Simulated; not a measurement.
The system is BIr.

```xyz
2
Lattice="3.0421 0.0000 0.0000 -1.5211 2.6345 0.0000 0.0000 0.0000 2.7030" Properties=species:S:1:pos:R:3 pbc="T T T"
Ir    1.5211    0.8782    0.0000
B     0.0000    0.0000    1.3515
```

The cell comes from a database or a generator and needn't be the stable form of this composition.

| Item | Value |
| --- | --- |
| Program | unnamed code |
| Task | relaxation of cell and atoms |
| Functional | B3LYP |
| Potentials or basis | built-in PAW |
| Cutoff | 420 eV (not typed: the program's choice for these potentials) |
| k mesh | 5 × 5 × 5 |
| Occupations | fermi-dirac, width 0.05 eV |
| Spin | no spin polarisation |

At the start: volume 10.83 Å³/atom.

Q: How do energy, volume and symmetry change on relaxing?

A: It ends after 5 steps and the volume is 11.00 Å³/atom (+1.6 %); space group P-6m2 (No. 187, to 0.05 Å).

The path:
| step | energy change (eV) | largest force (eV/Å) | volume (Å³) |
| --- | --- | --- | --- |
| 1 | 0.0000 | 0.0000 | 21.66 |
| 2 | -0.0033 | 0.0000 | 22.13 |
| 3 | -0.0047 | 0.0000 | 22.02 |
| 4 | -0.0047 | 0.0000 | 22.00 |
| 5 | -0.0050 | 0.0000 | 22.00 |

Final structure:
```
CELL_PARAMETERS angstrom
3.06243 0.00000 0.00000
-1.53121 2.65214 0.00000
0.00000 0.00000 2.70905
ATOMIC_POSITIONS crystal
Ir 0.66667 0.33333 0.00000
B 0.00000 0.00000 0.50000
```

Caveat: the k mesh is coarse (spacing up to 0.48 Å⁻¹), so the values aren't converged, least of all with exact exchange; the plane-wave basis is chosen anew once the cell has moved, so the energies of steps on either side of that aren't comparable; the PAW data sets come from PBE, with cores solved anew for the run's functional, which leaves a small shift of forces and pressure.

Cost: the B3LYP cell relaxation behind this (2 atoms in its input) took 35 s on one NVIDIA H100 GPU, with 2 threads of AMD EPYC 7R13 (Zen 3). The host was shared, and the program was a development build.
